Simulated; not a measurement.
# TiAlF2: one candidate of a structure search, part 4 of 4

Where does this trial cell of TiAlF2 go when cell and atoms are let free?

DFT PBE, scalar-relativistic, plane waves, PAW.

## (5) Variant: basis.precision f64, eigensolver.kind davidson

The input, input.yaml:

```yaml
crystal:
  lattice:
    - [3.7274095392, 0.0, 0.0]
    - [0.0, 3.7274095392, 0.0]
    - [0.0, 0.0, 5.7923563863]
  atoms:
    - { symbol: Ti, position: [0.5, 0.5, 0.5], spin: 0.93 }
    - { symbol: Al, position: [0.0, 0.0, 0.0] }
    - { symbol: F, position: [0.0, 0.5, 0.4002012758] }
    - { symbol: F, position: [0.5, 0.0, 0.5997987242] }
basis:
  ecutwfc: 420
  precision: f64
kpoints:
  mp_grid: { grid: [12, 12, 8] }
hamiltonian:
  xc: pbe
scf:
  occupations: { method: gaussian, width: 0.1 }
  eigensolver: { kind: davidson }
output:
  forces: true
  eigenvalues: true
  stress: true
magnetization:
  spin_polarized: true
```

Launch:

```bash
$ dft run input.yaml --threads 1 --pin off --max-ram 2560MiB --backend cpu --events-out ev --progress --plain --runs-dir out
```

Log:

```text
Warning: RAYON_NUM_THREADS=1 ignored (pool sized by the plan → 1); use --threads N
Engine: dft, x86_64-unknown-linux-gnu
Pseudopotentials: kind: paw
Pseudopotential: Ti, paw, valence charge 12, recommended cutoff 420 eV (normal), Ti.paw
Pseudopotential: Al, paw, valence charge 3, recommended cutoff 420 eV (normal), Al.paw
Pseudopotential: F, paw, valence charge 7, recommended cutoff 420 eV (normal), F.paw
Functional definition: PBE
  parameter kappa = 0.804
  parameter beta = 0.06672455060314922
  exchange = pbe_x(kappa = kappa, mu = beta*pi^2/3)
  correlation = pbe_c(beta = beta)
Crystal: 4 atoms, lattice volume = 80.477 Å³
Basis set: ecut = 420 eV, 1579 PW (Γ), exchange–correlation on 50×50×80 points (8 copies of the dense FFT grid, shifted against one another)
Bands: 19, of which v1, the nominal top of the filled ones, is band 15 counted from 1 (14 counted from 0)
Symmetry: 8 space group operations
Space group: P-4m2 (ITA 115), of the structure as read, at distance tolerance 4.3e-5 Å
Magnetic group: BNS 115.283 (UNI 943), of the structure as read, at distance tolerance 4.3e-5 Å
k-points: 140 of 1152 (time reversal used)
Non-local potential: Ti, projectors of the file, l = 0: 3, l = 1: 2, l = 2: 3, l = 3: 1
Non-local potential: Al, projectors of the file, l = 0: 2, l = 1: 2, l = 2: 1
Non-local potential: F, projectors of the file, l = 0: 2, l = 1: 2, l = 2: 1
PAW form: soft (Blöchl's): semilocal exchange-correlation on the pseudo side does not see the compensation charge
PAW one-centre angular grid: Ti, 590 points (default); XC on 64 Gauss nodes
PAW one-centre angular grid: Al, 110 points (default); XC on 64 Gauss nodes
PAW one-centre angular grid: F, 110 points (default); XC on 64 Gauss nodes
Initial density: superposition of atomic densities (chi_scale 0.1, normalization cell, long waves kept (reshape's long-wave potential 0.24 eV rms))
Starting moments: Σ|m| = 0.93 μB on 1 of 4 sites
Initial wavefunctions: pseudopotential atomic-orbital guess
Functional: x = pbe(κ = 0.804, μ = 0.2195149727645171), c = pbe(β = 0.06672455060314922)
iter 1 solved again at ethr=6.98e-2 eV; its pass at ethr=1.00e-1 eV (dr2=2.02e1 eV) is discarded
SCF iter   1: F=—  HF=-4656.871296 eV  |F-HF|=—  |Δ(HF+E_count)|=         —  Δρ=9.83e-2 (↑9.83e-2 ↓6.70e-2)  dr2=2.04e1  dr2_m=4.76e-1  M=1.462 μB ∫|m|=1.729 μB  β_m=0.30  ethr=6.98e-2  ⟨swp⟩=2.0  Hψ=26308  notcnv=0
Mixer restart at iter 1: flushing history
preconditioner: auto → Kerker (q_TF=auto, 2.302 Å⁻¹)  [metal: Δε(μ)=0.003 eV  Ē_g=5.434 eV  σ=0.100 eV  W_gap=0.02  n_scr=16 (ndim 8)  ℏωp=17.1 eV  f_vac=0.000  D(μ)=5.36/eV (n_scr^D=50)]
spin=Collinear: Kerker preconditioning applied to the charge; magnetization (m = ρ↑ − ρ↓) channel mixes plain (no charge-response kernel on spin).
SCF iter   2: F=—  HF=-4654.598022 eV  |F-HF|=—  |Δ(HF+E_count)|=    2.27e0  Δρ=3.84e-2 (↑3.84e-2 ↓2.27e-2)  dr2=4.03e0  dr2_m=9.51e-2  M=1.291 μB ∫|m|=1.575 μB  β_m=0.39  ethr=6.98e-2  ⟨swp⟩=2.4  Hψ=10804  notcnv=0  defer=3
SCF iter   3: F=—  HF=-4654.416754 eV  |F-HF|=—  |Δ(HF+E_count)|=   1.81e-1  Δρ=1.42e-2 (↑1.42e-2 ↓1.30e-2)  dr2=7.11e-1  dr2_m=7.51e-3  M=1.182 μB ∫|m|=1.408 μB  β_m=0.69  ethr=1.39e-2  ⟨swp⟩=5.4  Hψ=15967  notcnv=0  defer=110
SCF iter   4: F=—  HF=-4654.359812 eV  |F-HF|=—  |Δ(HF+E_count)|=   5.69e-2  Δρ=6.28e-3 (↑6.28e-3 ↓5.88e-3)  dr2=4.10e-1  dr2_m=7.59e-4  M=1.141 μB ∫|m|=1.381 μB  β_m=0.80  ethr=2.45e-3  ⟨swp⟩=3.2  Hψ=13223  notcnv=0  defer=13
SCF iter   5: F=—  HF=-4654.260908 eV  |F-HF|=—  |Δ(HF+E_count)|=   9.89e-2  Δρ=7.77e-3 (↑7.77e-3 ↓3.30e-3)  dr2=8.70e-2  dr2_m=1.14e-2  M=1.222 μB ∫|m|=1.471 μB  β_m=0.75  ethr=1.41e-3  ⟨swp⟩=4.3  Hψ=12400  notcnv=0  defer=119
SCF iter   6: F=—  HF=-4654.248866 eV  |F-HF|=—  |Δ(HF+E_count)|=   1.20e-2  Δρ=4.15e-3 (↑4.15e-3 ↓2.26e-3)  dr2=2.91e-2  dr2_m=2.61e-3  M=1.219 μB ∫|m|=1.470 μB  β_m=0.88  ethr=3.00e-4  ⟨swp⟩=3.7  Hψ=14031  notcnv=0  defer=66
SCF iter   7: F=—  HF=-4654.254952 eV  |F-HF|=—  |Δ(HF+E_count)|=   6.09e-3  Δρ=1.76e-3 (↑1.76e-3 ↓4.87e-4)  dr2=4.73e-3  dr2_m=4.88e-4  M=1.247 μB ∫|m|=1.494 μB  β_m=0.94  ethr=1.00e-4  ⟨swp⟩=4.3  Hψ=13756  notcnv=0  defer=48
SCF iter   8: F=—  HF=-4654.255697 eV  |F-HF|=—  |Δ(HF+E_count)|=   7.45e-4  Δρ=1.14e-3 (↑1.14e-3 ↓2.45e-4)  dr2=1.59e-3  dr2_m=2.91e-4  M=1.223 μB ∫|m|=1.465 μB  β_m=0.97  ethr=1.63e-5  ⟨swp⟩=4.7  Hψ=13663  notcnv=0  defer=34
SCF iter   9: F=—  HF=-4654.255893 eV  |F-HF|=—  |Δ(HF+E_count)|=   1.96e-4  Δρ=4.88e-4 (↑4.88e-4 ↓1.70e-4)  dr2=3.47e-4  dr2_m=3.24e-5  M=1.226 μB ∫|m|=1.466 μB  β_m=0.98  ethr=5.47e-6  ⟨swp⟩=2.9  Hψ=9899  notcnv=0  defer=3
SCF iter  10: F=—  HF=-4654.255923 eV  |F-HF|=—  |Δ(HF+E_count)|=   2.99e-5  Δρ=1.29e-4 (↑1.29e-4 ↓1.07e-4)  dr2=5.32e-5  dr2_m=2.75e-7  M=1.229 μB ∫|m|=1.468 μB  β_m=0.99  ethr=1.20e-6  ⟨swp⟩=4.4  Hψ=10921  notcnv=0
iter 11 solved again at ethr=9.92e-9 eV; its pass at ethr=1.83e-7 eV (dr2=2.88e-6 eV) is discarded
SCF iter  11: F=—  HF=-4654.255912 eV  |F-HF|=—  |Δ(HF+E_count)|=   1.04e-5  Δρ=4.92e-5 (↑4.92e-5 ↓3.30e-5)  dr2=2.63e-6  dr2_m=3.39e-7  M=1.228 μB ∫|m|=1.466 μB  β_m=0.98  ethr=9.92e-9  ⟨swp⟩=4.0  Hψ=22608  notcnv=0
SCF iter  12: F=—  HF=-4654.255912 eV  |F-HF|=—  |Δ(HF+E_count)|=   1.92e-7  Δρ=2.22e-5 (↑2.22e-5 ↓1.11e-5)  dr2=9.84e-7  dr2_m=5.74e-8  M=1.228 μB ∫|m|=1.466 μB  β_m=0.97  ethr=9.08e-9  ⟨swp⟩=4.2  Hψ=13510  notcnv=0
SCF iter  13: F=—  HF=-4654.255912 eV  |F-HF|=—  |Δ(HF+E_count)|=   5.90e-8  Δρ=3.87e-6 (↑3.87e-6 ↓1.80e-6)  dr2=4.80e-8  dr2_m=1.67e-9  M=1.228 μB ∫|m|=1.466 μB  β_m=0.99  ethr=3.39e-9  ⟨swp⟩=3.4  Hψ=10364  notcnv=0  defer=1
SCF iter  14: F=-4654.255912 eV  HF=-4654.255912 eV  |F-HF|=2.14e-9  |Δ(HF+E_count)|=   1.22e-8  Δρ=1.26e-6 (↑1.26e-6 ↓1.08e-6)  dr2=4.61e-9  dr2_m=7.39e-11  M=1.228 μB ∫|m|=1.466 μB  ethr=1.66e-10  ⟨swp⟩=4.9  Hψ=12970  notcnv=0  defer=1
SCF 1 converged in 14 iterations: F = -4654.255912 eV  dr2 = 4.61e-9
  Residual-converged pass: ⟨swp⟩=2.9  Hψ=10011  notcnv=0  max |occ|·‖R‖ = 6.6e-6 eV (tolerance 6.7e-6 eV)  dr2=5.23e-9  dr2_m=7.02e-11  dr2_onsite=1.62e-10  max |Δocc| = 3.2e-8
the search or the solves at the SCF's close seem to have found levels that the self-consistency loop had missed (the run counts 2). By its estimate they hold under 1e-12 electrons; where the run keeps them, the occupations were computed again with them
SCF converged after 14 iterations
Magnetization: 1.2276 μB (15.1138 up, 13.8862 down)
Absolute magnetization: 1.4676 μB (∫|ρ↑−ρ↓|, with the PAW one-centre terms)
Spin contamination: 0.0888 ħ² per cell (⟨S²⟩ above its minimum at these occupations)
Per-site moments (μB) at R_I (Å): [(0.847862549424705, 0.8049100287394353), (-0.032816889023064746, 1.226937693352716), (0.0027279850320190402, 0.8049100287394353), (0.002727985032018991, 0.8049100287394353)]
Free energy (F): -4654.255912 eV
Harris-Foulkes:  -4654.255912 eV  (|F-HF|=2.14e-9)
Internal energy: -4654.236975 eV  (E = F + TS)
E sigma→0 (E₀):  -4654.246443 eV
Entropy (-TS):   -0.018937 eV (-4.734 meV/atom)
Fermi energy:    5.357942 eV
--- Per-component energies (eV) ---
  E_band       = -377.698921
  E_kinetic    = 700.371657
  E_local      = -3644.293392  (includes V_loc(G=0)·N_el)
  E_nonlocal   = 168.863712
  E_hartree    = 1526.552804
  E_xc         = -291.536680
  E_vxc        = -348.343337  (∫ρ·V_xc dr)
  E_paw        = -1916.588502  (= ΣΔE_a)
  E_vpaw       = -307.407667  (= ΣTr[D̂ρ^β])
  E_aug_tail   = 0.004385  (compensation charges beyond the density's cutoff)
  E_ewald      = -1197.610959
  E_smearing   = -0.018937  (= −TS)
  E_closure    = 0.000000  (closes the sum)
  Σ components = -4654.255912   (vs F -4654.255912, Δ=0.00e0)
--- Forces (eV/Å), atoms counted from 1 ---
  atom   1  Ti    -0.00000000     0.00000000     0.00000000
  atom   2  Al     0.00000000     0.00000000     0.00000000
  atom   3  F      0.00000000     0.00000000    -0.00078378
  atom   4  F      0.00000000     0.00000000     0.00078378
  max |Σ_I F_I| component: 9.54e-18 eV/Å
--- Stress (GPa, compression-positive) ---
        0.002977       0.000000      -0.000000
        0.000000       0.002977       0.000000
       -0.000000       0.000000       0.036771
  P = ⅓ Tr σ = 0.0142 GPa (0.142 kbar)
--- Band table (eV; the first three rows and the last of 280) ---
  k-point 0 ↑: bands = ["-53.3768", "-29.7669", "-29.7669", "-29.5844", "-21.0857", "-20.8324", "-2.9398", "-2.9398", "-2.6934", "-2.6078", "-1.9054", "-1.9054", "0.1258", "4.8299", "5.6256", "5.9208", "6.1881", "6.1881", "7.1730"]
  k-point 1 ↑: bands = ["-53.3768", "-29.7669", "-29.7669", "-29.5844", "-21.0855", "-20.8325", "-2.9396", "-2.9396", "-2.7741", "-2.5470", "-1.9054", "-1.9054", "0.2062", "4.8301", "5.2580", "6.0454", "6.1835", "6.1835", "7.1587"]
  k-point 2 ↑: bands = ["-53.3768", "-29.7669", "-29.7669", "-29.5844", "-21.0853", "-20.8326", "-2.9395", "-2.9395", "-2.8806", "-2.4875", "-1.9058", "-1.9058", "0.4138", "4.6663", "4.8304", "6.1321", "6.1725", "6.1725", "7.1492"]
  k-point 139 ↓: bands = ["-52.2353", "-28.9245", "-28.9245", "-28.3415", "-20.4122", "-20.4122", "-3.6787", "-3.6186", "-3.3323", "-2.1671", "-2.1671", "-1.5182", "3.1361", "5.3207", "5.3207", "6.1017", "6.7237", "6.7237", "7.3352"]
```

It took 41 s on 1 thread of INTEL XEON PLATINUM 8581C at 2.30GHz (Emerald Rapids), shared host; peak memory 0.57 GiB.

```
    run     ending  energy change  pressure (GPa)  gap (eV)  abs. moment (μB)  force (eV/Å)  cycles   time
 step 4  converged              0             0.0      0.00              1.47          0.00       -  3 min
variant  converged   0.0 meV/atom             0.0      0.00              1.47          0.00      14   41 s
```

Same state: the changed arithmetic precision and solver leaves the energy within 0.5 meV/atom.

## (6) What came out

What follows sums up all 4 parts. Changes of volume or cell count from the first structure of part 1.

```
                                                              quantity                                                                      value
                                symmetry at the end (tolerance 0.05 Å)                                                space group P-4m2 (No. 115)
                                                     conventional cell  a = 3.727 Å, b = 3.727 Å, c = 5.792 Å, α = 90.00°, β = 90.00°, γ = 90.00°
                                                                volume                                                              20.12 Å³/atom
energy over the elements (uncorrected; H, N, O, F and Cl as molecules)                                                              -1.47 eV/atom
                                                       gap on the mesh                                                               none (metal)
                                                          total moment                                                               1.23 μB/cell
```

The space group P-4m2 (No. 115) is kept, and the volume per atom grows by 39.3 % from the first guess. A negative formation energy is needed for stability but isn't enough; other structures and compounds were not set against it here. No finished test with a distortion of lower symmetry is shown, so the end may be a saddle point. Other magnetic orders were not searched.
